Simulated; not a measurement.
# C₄H₁₁Al: single points with varied inputs

How do the results and run time of C₄H₁₁Al respond when the settings are drawn wide?

The runs use an electronic-structure code, Gaussian basis; the settings change from run to run.

## (1) The relaxed structure

An earlier PBE0-D4 in a triple-zeta def2 set relaxation fixed the geometry.

16 atoms, charge 0, spin multiplicity 1.

Atoms are counted from 1 here; the program's logs count them from 0.

Bond lengths: C1–C2 1.527 Å, C1–H6 1.093 Å, C1–H7 1.095 Å, C1–H8 1.093 Å, C2–Al3 1.964 Å, C2–H9 1.099 Å, C2–H10 1.100 Å, Al3–C4 1.964 Å, Al3–H11 1.598 Å, C4–C5 1.527 Å, C4–H12 1.100 Å, C4–H13 1.099 Å, C5–H14 1.093 Å, C5–H15 1.095 Å, C5–H16 1.093 Å. Angles: C2–C1–H6 111.8°, C2–C1–H7 112.2°, C2–C1–H8 111.7°, H6–C1–H7 107.1°, H6–C1–H8 106.6°, H7–C1–H8 107.0°, C1–C2–Al3 119.5°, C1–C2–H9 110.2°, C1–C2–H10 110.0°, Al3–C2–H9 106.3°, Al3–C2–H10 106.0°, H9–C2–H10 103.5°, C2–Al3–C4 126.1°, C2–Al3–H11 116.9°, C4–Al3–H11 116.9°, Al3–C4–C5 119.5°, Al3–C4–H12 106.0°, Al3–C4–H13 106.3° and more.

## (2) B2PLYP/cc-pVTZ-DK

This run has high accuracy.

Contents of in.yaml:

```yaml
crystal:
  periodic: [false, false, false]
  atoms:
    - {symbol: C, position_ang: [-0.945992, 1.589008, 0.870946]}
    - {symbol: C, position_ang: [0.345990, 1.053209, 1.484126]}
    - {symbol: Al, position_ang: [1.197178, -0.537637, 0.709500]}
    - {symbol: C, position_ang: [0.619659, -1.488354, -0.908515]}
    - {symbol: C, position_ang: [-0.536118, -0.930958, -1.736598]}
    - {symbol: H, position_ang: [-0.814311, 1.862472, -0.178931]}
    - {symbol: H, position_ang: [-1.312547, 2.478939, 1.392267]}
    - {symbol: H, position_ang: [-1.747787, 0.846449, 0.902931]}
    - {symbol: H, position_ang: [0.197508, 0.834851, 2.551217]}
    - {symbol: H, position_ang: [1.116223, 1.838644, 1.486510]}
    - {symbol: H, position_ang: [2.481048, -1.112468, 1.466836]}
    - {symbol: H, position_ang: [0.394733, -2.517580, -0.591919]}
    - {symbol: H, position_ang: [1.515483, -1.601739, -1.535493]}
    - {symbol: H, position_ang: [-0.318630, 0.072853, -2.111224]}
    - {symbol: H, position_ang: [-0.759891, -1.556143, -2.606767]}
    - {symbol: H, position_ang: [-1.455443, -0.854047, -1.150684]}
basis:
  gaussian: {orbitals: cc-pVTZ-DK}
hamiltonian: {xc: {name: B2PLYP}}
accuracy: high
```

Run with:

```
> dft run in.yaml --threads 4 --pin off --events-out ev --progress --plain --max-ram 10444MiB
```

The program printed:

```text
Functional definition: B2PLYP
  name "B2PLYP"
  cite "Grimme, J. Chem. Phys. 124, 034108 (2006) doi:10.1063/1.2148954"
  cite "Becke, Phys. Rev. A 38, 3098 (1988) doi:10.1103/PhysRevA.38.3098"
  cite "Lee, Yang & Parr, Phys. Rev. B 37, 785 (1988) doi:10.1103/PhysRevB.37.785"
  parameter a = 0.53
  parameter c = 0.27
  exchange = (1 - a)*b88_x + a*exact_x
  correlation = (1 - c)*lyp_c + c*(mp2_os + mp2_ss)
5675 factors; integrals over basis functions are off by at most 1.5e-8 eV
mean field evaluation 1: about -10915.8297 eV, gradient 6.3e1 eV
mean field evaluation 2: about -10915.9457 eV, gradient 6.3e1 eV
mean field evaluation 4: about -10925.1089 eV, gradient 3.5e0 eV
mean field evaluation 8: about -10925.1520 eV, gradient 2.4e-1 eV
mean field evaluation 16: about -10925.1521 eV, gradient 1.8e-5 eV
mean field -10925.15214689 eV, -401.4919360643 hartree, gradient 2.5e-8 eV, S^2 0.000000; 0 other end points of the search recorded, 0 dependent functions left out
9 core orbitals not correlated: weight in the atoms' cores, before any rotation towards them, 1.000 or more for the frozen orbitals, at most 0.000 for the correlated occupied ones
reference -10925.15217972 eV, -401.4919372707 hartree; 15, 15 occupied and 284, 284 virtual orbitals, 5675 factors
second order -26.21817871 eV of doubles, -0.00000000 eV of singles
Total energy: -10932.23108797 eV, -401.7520823506 hartree
Relativity: scalar
```

It took 34 s on 4 threads of Arm Neoverse V2, shared host; peak memory 3.1 GiB.

## (3) wB97/def2-TZVPD

in.yaml: that of step 2 with these lines changed.

```diff
@@ -20,4 +20,4 @@
 basis:
-  gaussian: {orbitals: cc-pVTZ-DK}
-hamiltonian: {xc: {name: B2PLYP}}
-accuracy: high
+  gaussian: {orbitals: def2-TZVPD}
+hamiltonian: {xc: {name: wB97}}
+output: {forces: true}
```

The command is unchanged.

The program printed, cut to the lines that bear on the results:

```text
Functional definition: wB97
  name "wB97"
  cite "Chai & Head-Gordon, J. Chem. Phys. 128, 084106 (2008) doi:10.1063/1.2834918"
  cite "Becke, J. Chem. Phys. 107, 8554 (1997) doi:10.1063/1.475007"
[...]
  # The coefficients of nought are those of the uniform gas.
[...]
      + integral(e_c_pw_opposite_spin*poly(b97_u_opposite, 1, cos1, cos2, cos3, cos4))
1521 factors; their error is unknown
839 factors; integrals over basis functions are off by at most 1.3e-5 eV
[...]
mean field -10925.14093746 eV, -401.4915241253 hartree, gradient 2.1e-5 eV, S^2 0.000000; 0 other end points of the search recorded, 0 dependent functions left out
[...]
reference -10925.14092129 eV, -401.4915235309 hartree; 24, 24 occupied and 266, 266 virtual orbitals, 1521 factors
Total energy: -10925.14092129 eV, -401.4915235309 hartree
[...]
Atom 6 at    -1.312547     2.478939     1.392267 Å, force    -0.004358     0.004236    -0.001262 eV/Å
Atom 7 at    -1.747787     0.846449     0.902931 Å, force    -0.026303    -0.034977    -0.005015 eV/Å
Atom 8 at     0.197508     0.834851     2.551217 Å, force    -0.014932     0.016150    -0.002101 eV/Å
Atom 9 at     1.116223     1.838644     1.486510 Å, force    -0.019330     0.011076     0.002589 eV/Å
Atom 10 at     2.481048    -1.112468     1.466836 Å, force    -0.069880     0.031333    -0.041239 eV/Å
Atom 11 at     0.394733    -2.517580    -0.591919 Å, force    -0.010240     0.002056    -0.019742 eV/Å
Atom 12 at     1.515483    -1.601739    -1.535493 Å, force    -0.015466    -0.002867    -0.015824 eV/Å
Atom 13 at    -0.318630     0.072853    -2.111224 Å, force     0.008582     0.043010    -0.005298 eV/Å
Atom 14 at    -0.759891    -1.556143    -2.606767 Å, force    -0.004627    -0.000096    -0.004017 eV/Å
Atom 15 at    -1.455443    -0.854047    -1.150684 Å, force    -0.038161     0.011826     0.037733 eV/Å
Dipole moment:    -0.102907     0.046082    -0.060701 e Å
```

Wall time 12 s (4 threads of Arm Neoverse V2, shared host); peak memory 0.86 GiB.

Largest force 0.232 eV/Å, dipole 0.62 D.

## (4) rPW86-PBE/def2-TZVP

Options: charge -1, multiplicity 2, a point charge of 1.00 e beside it.

in.yaml: that of step 3 with these lines changed.

```diff
@@ -20,4 +20,6 @@
 basis:
-  gaussian: {orbitals: def2-TZVPD}
-hamiltonian: {xc: {name: wB97}}
+  gaussian: {orbitals: def2-TZVP, point_charges: [{charge: 1.00, position_ang: [6.541, -0.453, 0.697]}]}
+total_charge: -1
+magnetization: {spin_polarized: true, initial_magnetization: 1}
+hamiltonian: {xc: {name: rPW86-PBE}}
 output: {forces: true}
```

The command is unchanged.

The program printed, cut to the lines that bear on the results:

```text
Functional definition: rPW86-PBE
  name "rPW86-PBE"
  cite "Murray, Lee & Langreth, J. Chem. Theory Comput. 5, 2754 (2009) doi:10.1021/ct900365q"
  cite "Perdew, Burke & Ernzerhof, Phys. Rev. Lett. 77, 3865 (1996) doi:10.1103/PhysRevLett.77.3865"
  parent pbe
[...]
1463 factors; their error is unknown
[...]
mean field -10946.39453970 eV, -402.2725796013 hartree, gradient 4.4e-5 eV, S^2 0.753080; 1 other end points of the search recorded, 0 dependent functions left out
[...]
reference -10946.39468357 eV, -402.2725848883 hartree; 25, 24 occupied and 202, 203 virtual orbitals, 1463 factors
Total energy: -10946.39468357 eV, -402.2725848883 hartree
Atom 0 at    -0.945992     1.589008     0.870946 Å, force     0.001626     0.057337     0.090647 eV/Å
Atom 1 at     0.345990     1.053209     1.484126 Å, force     0.098484     0.403091     0.497613 eV/Å
[...]
Atom 6 at    -1.312547     2.478939     1.392267 Å, force    -0.148021     0.219568     0.082991 eV/Å
Atom 7 at    -1.747787     0.846449     0.902931 Å, force    -0.127729    -0.148394     0.002172 eV/Å
Atom 8 at     0.197508     0.834851     2.551217 Å, force    -0.191863     0.027204     0.125936 eV/Å
Atom 9 at     1.116223     1.838644     1.486510 Å, force    -0.063553     0.125673    -0.071026 eV/Å
Atom 10 at     2.481048    -1.112468     1.466836 Å, force     0.359916    -0.311571     0.338676 eV/Å
Atom 11 at     0.394733    -2.517580    -0.591919 Å, force    -0.199270    -0.120908    -0.082226 eV/Å
Atom 12 at     1.515483    -1.601739    -1.535493 Å, force    -0.000924     0.064878    -0.149366 eV/Å
Atom 13 at    -0.318630     0.072853    -2.111224 Å, force     0.061639     0.200412    -0.038818 eV/Å
Atom 14 at    -0.759891    -1.556143    -2.606767 Å, force    -0.120291    -0.118742    -0.226079 eV/Å
Atom 15 at    -1.455443    -0.854047    -1.150684 Å, force    -0.148700     0.011745     0.111013 eV/Å
Dipole moment:    -1.413194     0.285515    -0.417295 e Å
```

Wall time 14 s (4 threads of Arm Neoverse V2, shared host); peak memory 0.48 GiB.

Largest force 1.000 eV/Å, ⟨S²⟩ 0.753.

## (5) B3LYP/6-31G*

Set apart from the defaults: atoms shaken by 0.08 Å, D3(BJ) with three-body dispersion, the search for lower states set to light.

Contents of in.yaml:

```yaml
crystal:
  periodic: [false, false, false]
  atoms:
    - {symbol: C, position_ang: [-0.931936, 1.663346, 0.838419]}
    - {symbol: C, position_ang: [0.273695, 0.940166, 1.513123]}
    - {symbol: Al, position_ang: [1.164747, -0.566986, 0.545914]}
    - {symbol: C, position_ang: [0.529380, -1.380610, -0.923295]}
    - {symbol: C, position_ang: [-0.490018, -0.951765, -1.826218]}
    - {symbol: H, position_ang: [-0.811837, 1.932588, 0.053290]}
    - {symbol: H, position_ang: [-1.304959, 2.268489, 1.320635]}
    - {symbol: H, position_ang: [-1.842422, 0.844079, 0.968694]}
    - {symbol: H, position_ang: [0.182818, 0.745292, 2.630922]}
    - {symbol: H, position_ang: [1.112840, 1.779517, 1.559905]}
    - {symbol: H, position_ang: [2.488761, -1.093883, 1.315307]}
    - {symbol: H, position_ang: [0.404132, -2.426180, -0.499130]}
    - {symbol: H, position_ang: [1.624218, -1.575429, -1.356541]}
    - {symbol: H, position_ang: [-0.253078, 0.026165, -2.137015]}
    - {symbol: H, position_ang: [-0.816566, -1.593060, -2.717127]}
    - {symbol: H, position_ang: [-1.400882, -0.873412, -1.107237]}
basis:
  gaussian: {orbitals: "6-31G*"}
hamiltonian: {xc: {name: B3LYP}, dispersion: d3bjatm}
scf: {lower_state_search: light}
output: {forces: true}
```

Launched as before.

The program printed, cut to the lines that bear on the results:

```text
Functional definition: B3LYP
  name "B3LYP"
  cite "Stephens, Devlin, Chabalowski & Frisch, J. Phys. Chem. 98, 11623 (1994) doi:10.1021/j100096a001"
  cite "Becke, Phys. Rev. A 38, 3098 (1988) doi:10.1103/PhysRevA.38.3098"
  cite "Lee, Yang & Parr, Phys. Rev. B 37, 785 (1988) doi:10.1103/PhysRevB.37.785"
  cite "Vosko, Wilk & Nusair, Can. J. Phys. 58, 1200 (1980) doi:10.1139/p80-159"
[...]
1093 factors; integrals over basis functions are off by at most 6.4e-4 eV
[...]
mean field -10919.71874401 eV, -401.2922621911 hartree, gradient 4.1e-5 eV, S^2 0.000000; 0 other end points of the search recorded, 0 dependent functions left out
[...]
reference -10919.71901965 eV, -401.2922723208 hartree; 24, 24 occupied and 77, 77 virtual orbitals, 1093 factors
Total energy: -10920.26315493 eV, -401.3122689234 hartree
[...]
Atom 6 at    -1.304959     2.268489     1.320635 Å, force    -6.157864    12.000055     9.376897 eV/Å
Atom 7 at    -1.842422     0.844079     0.968694 Å, force     1.844039     1.622586    -1.311214 eV/Å
Atom 8 at     0.182818     0.745292     2.630922 Å, force    -0.452387     0.050765    -1.215530 eV/Å
Atom 9 at     1.112840     1.779517     1.559905 Å, force    -0.960503    -1.396535    -0.120246 eV/Å
Atom 10 at     2.488761    -1.093883     1.315307 Å, force    -0.162834    -0.087126    -0.356102 eV/Å
Atom 11 at     0.404132    -2.426180    -0.499130 Å, force    -0.335845     0.553085    -0.367685 eV/Å
Atom 12 at     1.624218    -1.575429    -1.356541 Å, force    -1.743482     0.353713    -0.126971 eV/Å
Atom 13 at    -0.253078     0.026165    -2.137015 Å, force    -0.106972     1.452820    -0.893727 eV/Å
Atom 14 at    -0.816566    -1.593060    -2.717127 Å, force     0.707213     0.635586     1.085528 eV/Å
Atom 15 at    -1.400882    -0.873412    -1.107237 Å, force     0.784369     0.165939    -1.669056 eV/Å
Dipole moment:    -0.089055     0.025444    -0.168270 e Å
```

Run time: 1.6 s. Hardware: 4 threads of Arm Neoverse V2, shared host.

Largest force 22.666 eV/Å, dipole 0.92 D.

## (6) BHLYP/def2-TZVPP

Options: coordinates scaled by 0.92, a point charge of 0.50 e beside it, D4 dispersion.

Contents of in.yaml:

```yaml
crystal:
  periodic: [false, false, false]
  atoms:
    - {symbol: C, position_ang: [-0.870312, 1.461888, 0.801270]}
    - {symbol: C, position_ang: [0.318311, 0.968953, 1.365396]}
    - {symbol: Al, position_ang: [1.101403, -0.494626, 0.652740]}
    - {symbol: C, position_ang: [0.570086, -1.369285, -0.835834]}
    - {symbol: C, position_ang: [-0.493229, -0.856481, -1.597670]}
    - {symbol: H, position_ang: [-0.749166, 1.713475, -0.164617]}
    - {symbol: H, position_ang: [-1.207544, 2.280624, 1.280886]}
    - {symbol: H, position_ang: [-1.607964, 0.778733, 0.830697]}
    - {symbol: H, position_ang: [0.181708, 0.768063, 2.347120]}
    - {symbol: H, position_ang: [1.026925, 1.691552, 1.367589]}
    - {symbol: H, position_ang: [2.282564, -1.023471, 1.349489]}
    - {symbol: H, position_ang: [0.363154, -2.316173, -0.544566]}
    - {symbol: H, position_ang: [1.394244, -1.473600, -1.412654]}
    - {symbol: H, position_ang: [-0.293140, 0.067025, -1.942326]}
    - {symbol: H, position_ang: [-0.699099, -1.431652, -2.398226]}
    - {symbol: H, position_ang: [-1.339008, -0.785723, -1.058629]}
basis:
  gaussian: {orbitals: def2-TZVPP, point_charges: [{charge: 0.50, position_ang: [5.554, 0.001, -0.162]}]}
hamiltonian: {xc: {name: BHLYP}, dispersion: d4}
output: {forces: true}
```

The command is unchanged.

The program printed, cut to the lines that bear on the results:

```text
Functional definition: BHLYP
  name "BHLYP"
  cite "Becke, J. Chem. Phys. 98, 1372 (1993) doi:10.1063/1.464304"
  cite "Becke, Phys. Rev. A 38, 3098 (1988) doi:10.1103/PhysRevA.38.3098"
  cite "Lee, Yang & Parr, Phys. Rev. B 37, 785 (1988) doi:10.1103/PhysRevB.37.785"
[...]
1838 factors; their error is unknown
[...]
mean field -10921.12002173 eV, -401.3437581976 hartree, gradient 2.8e-5 eV, S^2 0.000000; 0 other end points of the search recorded, 0 dependent functions left out
[...]
reference -10921.12023949 eV, -401.3437662000 hartree; 24, 24 occupied and 296, 296 virtual orbitals, 1838 factors
Total energy: -10921.50034811 eV, -401.3577349343 hartree
Atom 0 at    -0.870312     1.461888     0.801270 Å, force    -0.735044     0.397120    -0.283985 eV/Å
Atom 1 at     0.318311     0.968953     1.365396 Å, force     0.855965    -0.891156    -0.108070 eV/Å
[...]
Atom 6 at    -1.207544     2.280624     1.280886 Å, force    -1.280316     2.815930     1.552396 eV/Å
Atom 7 at    -1.607964     0.778733     0.830697 Å, force    -2.643800    -2.250165     0.029995 eV/Å
Atom 8 at     0.181708     0.768063     2.347120 Å, force    -0.312325    -0.686851     3.311258 eV/Å
Atom 9 at     1.026925     1.691552     1.367589 Å, force     2.450951     2.380228     0.109892 eV/Å
Atom 10 at     2.282564    -1.023471     1.349489 Å, force     1.839216    -0.677320     0.893711 eV/Å
Atom 11 at     0.363154    -2.316173    -0.544566 Å, force    -0.546393    -3.183317     1.023377 eV/Å
Atom 12 at     1.394244    -1.473600    -1.412654 Å, force     2.830616    -0.458125    -1.888635 eV/Å
Atom 13 at    -0.293140     0.067025    -1.942326 Å, force     0.533396     3.203182    -1.264513 eV/Å
Atom 14 at    -0.699099    -1.431652    -2.398226 Å, force    -0.825732    -1.880162    -2.788082 eV/Å
Atom 15 at    -1.339008    -0.785723    -1.058629 Å, force    -2.987805     0.298815     1.724057 eV/Å
Dipole moment:    -0.270389     0.053457    -0.063819 e Å
```

Wall time 7 s (4 threads of Arm Neoverse V2, shared host); peak memory 1.2 GiB.

Largest force 3.485 eV/Å, dipole 1.36 D.

## (7) BHLYP/pcseg-2

This run has multiplicity 3, restricted open-shell orbitals, a point charge of -1.00 e beside it, D3(BJ) dispersion, relativity set to none.

Contents of in.yaml:

```yaml
crystal:
  periodic: [false, false, false]
  atoms:
    - {symbol: C, position_ang: [-0.945992, 1.589008, 0.870946]}
    - {symbol: C, position_ang: [0.345990, 1.053209, 1.484126]}
    - {symbol: Al, position_ang: [1.197178, -0.537637, 0.709500]}
    - {symbol: C, position_ang: [0.619659, -1.488354, -0.908515]}
    - {symbol: C, position_ang: [-0.536118, -0.930958, -1.736598]}
    - {symbol: H, position_ang: [-0.814311, 1.862472, -0.178931]}
    - {symbol: H, position_ang: [-1.312547, 2.478939, 1.392267]}
    - {symbol: H, position_ang: [-1.747787, 0.846449, 0.902931]}
    - {symbol: H, position_ang: [0.197508, 0.834851, 2.551217]}
    - {symbol: H, position_ang: [1.116223, 1.838644, 1.486510]}
    - {symbol: H, position_ang: [2.481048, -1.112468, 1.466836]}
    - {symbol: H, position_ang: [0.394733, -2.517580, -0.591919]}
    - {symbol: H, position_ang: [1.515483, -1.601739, -1.535493]}
    - {symbol: H, position_ang: [-0.318630, 0.072853, -2.111224]}
    - {symbol: H, position_ang: [-0.759891, -1.556143, -2.606767]}
    - {symbol: H, position_ang: [-1.455443, -0.854047, -1.150684]}
basis:
  gaussian: {orbitals: pcseg-2, point_charges: [{charge: -1.00, position_ang: [6.964, -0.943, -0.196]}]}
magnetization: {spin_polarized: false, initial_magnetization: 2}
hamiltonian: {xc: {name: BHLYP}, dispersion: d3bj, pseudopotentials: {relativity: none}}
```

Launched as before.

The program printed, cut to the lines that bear on the results:

```text
Functional definition: BHLYP
  name "BHLYP"
  cite "Becke, J. Chem. Phys. 98, 1372 (1993) doi:10.1063/1.464304"
  cite "Becke, Phys. Rev. A 38, 3098 (1988) doi:10.1103/PhysRevA.38.3098"
  cite "Lee, Yang & Parr, Phys. Rev. B 37, 785 (1988) doi:10.1103/PhysRevB.37.785"
[...]
1621 factors; their error is unknown
[...]
mean field -10918.28760704 eV, -401.2396688774 hartree, gradient 1.7e-5 eV, S^2 2.000000; 6 other end points of the search recorded, 0 dependent functions left out
reference -10918.28784632 eV, -401.2396776710 hartree; 25, 23 occupied and 283, 285 virtual orbitals, 1621 factors
Total energy: -10918.71400547 eV, -401.2553387310 hartree
```

Run time: 42 s. Hardware: 4 threads of Arm Neoverse V2, shared host; peak memory 1.6 GiB.

## (8) B2PLYP/6-31++G**

This run has finite nuclei.

in.yaml: that of step 7 with these lines changed.

```diff
@@ -20,4 +20,4 @@
 basis:
-  gaussian: {orbitals: pcseg-2, point_charges: [{charge: -1.00, position_ang: [6.964, -0.943, -0.196]}]}
-magnetization: {spin_polarized: false, initial_magnetization: 2}
-hamiltonian: {xc: {name: BHLYP}, dispersion: d3bj, pseudopotentials: {relativity: none}}
+  gaussian: {orbitals: "6-31++G**", nuclear_model: gaussian}
+hamiltonian: {xc: {name: B2PLYP}}
+output: {forces: true}
```

Launched as before.

The program printed, cut to the lines that bear on the results:

```text
Functional definition: B2PLYP
  name "B2PLYP"
  cite "Grimme, J. Chem. Phys. 124, 034108 (2006) doi:10.1063/1.2148954"
  cite "Becke, Phys. Rev. A 38, 3098 (1988) doi:10.1103/PhysRevA.38.3098"
  cite "Lee, Yang & Parr, Phys. Rev. B 37, 785 (1988) doi:10.1103/PhysRevB.37.785"
[...]
1489 factors; integrals over basis functions are off by at most 1.1e-3 eV
[...]
mean field -10909.84680371 eV, -400.9294750765 hartree, gradient 2.2e-6 eV, S^2 0.000000; 0 other end points of the search recorded, 0 dependent functions left out
9 core orbitals not correlated: weight in the atoms' cores, before any rotation towards them, 1.000 or more for the frozen orbitals, at most 0.000 for the correlated occupied ones
reference -10909.84706189 eV, -400.9294845644 hartree; 15, 15 occupied and 141, 141 virtual orbitals, 1489 factors
second order -21.78209873 eV of doubles, -0.00000000 eV of singles
[...]
Atom 6 at    -1.312547     2.478939     1.392267 Å, force    -0.002651     0.003523     0.000592 eV/Å
Atom 7 at    -1.747787     0.846449     0.902931 Å, force    -0.005657    -0.001568     0.009209 eV/Å
Atom 8 at     0.197508     0.834851     2.551217 Å, force    -0.021845     0.009608     0.012476 eV/Å
Atom 9 at     1.116223     1.838644     1.486510 Å, force    -0.007233     0.025147    -0.004080 eV/Å
Atom 10 at     2.481048    -1.112468     1.466836 Å, force    -0.044410     0.019932    -0.026225 eV/Å
Atom 11 at     0.394733    -2.517580    -0.591919 Å, force    -0.019882    -0.013099    -0.011671 eV/Å
Atom 12 at     1.515483    -1.601739    -1.535493 Å, force    -0.002591     0.001039    -0.026909 eV/Å
Atom 13 at    -0.318630     0.072853    -2.111224 Å, force     0.006171     0.001380    -0.008802 eV/Å
Atom 14 at    -0.759891    -1.556143    -2.606767 Å, force    -0.002312    -0.001196    -0.003486 eV/Å
Atom 15 at    -1.455443    -0.854047    -1.150684 Å, force    -0.003319    -0.010822     0.001869 eV/Å
Dipole moment:    -0.093423     0.041842    -0.055109 e Å
```

Run time: 8.5 s. Hardware: 4 threads of Arm Neoverse V2, shared host; peak memory 0.58 GiB.

Largest force 0.286 eV/Å, dipole 0.56 D.

[end of part 1 of 2]
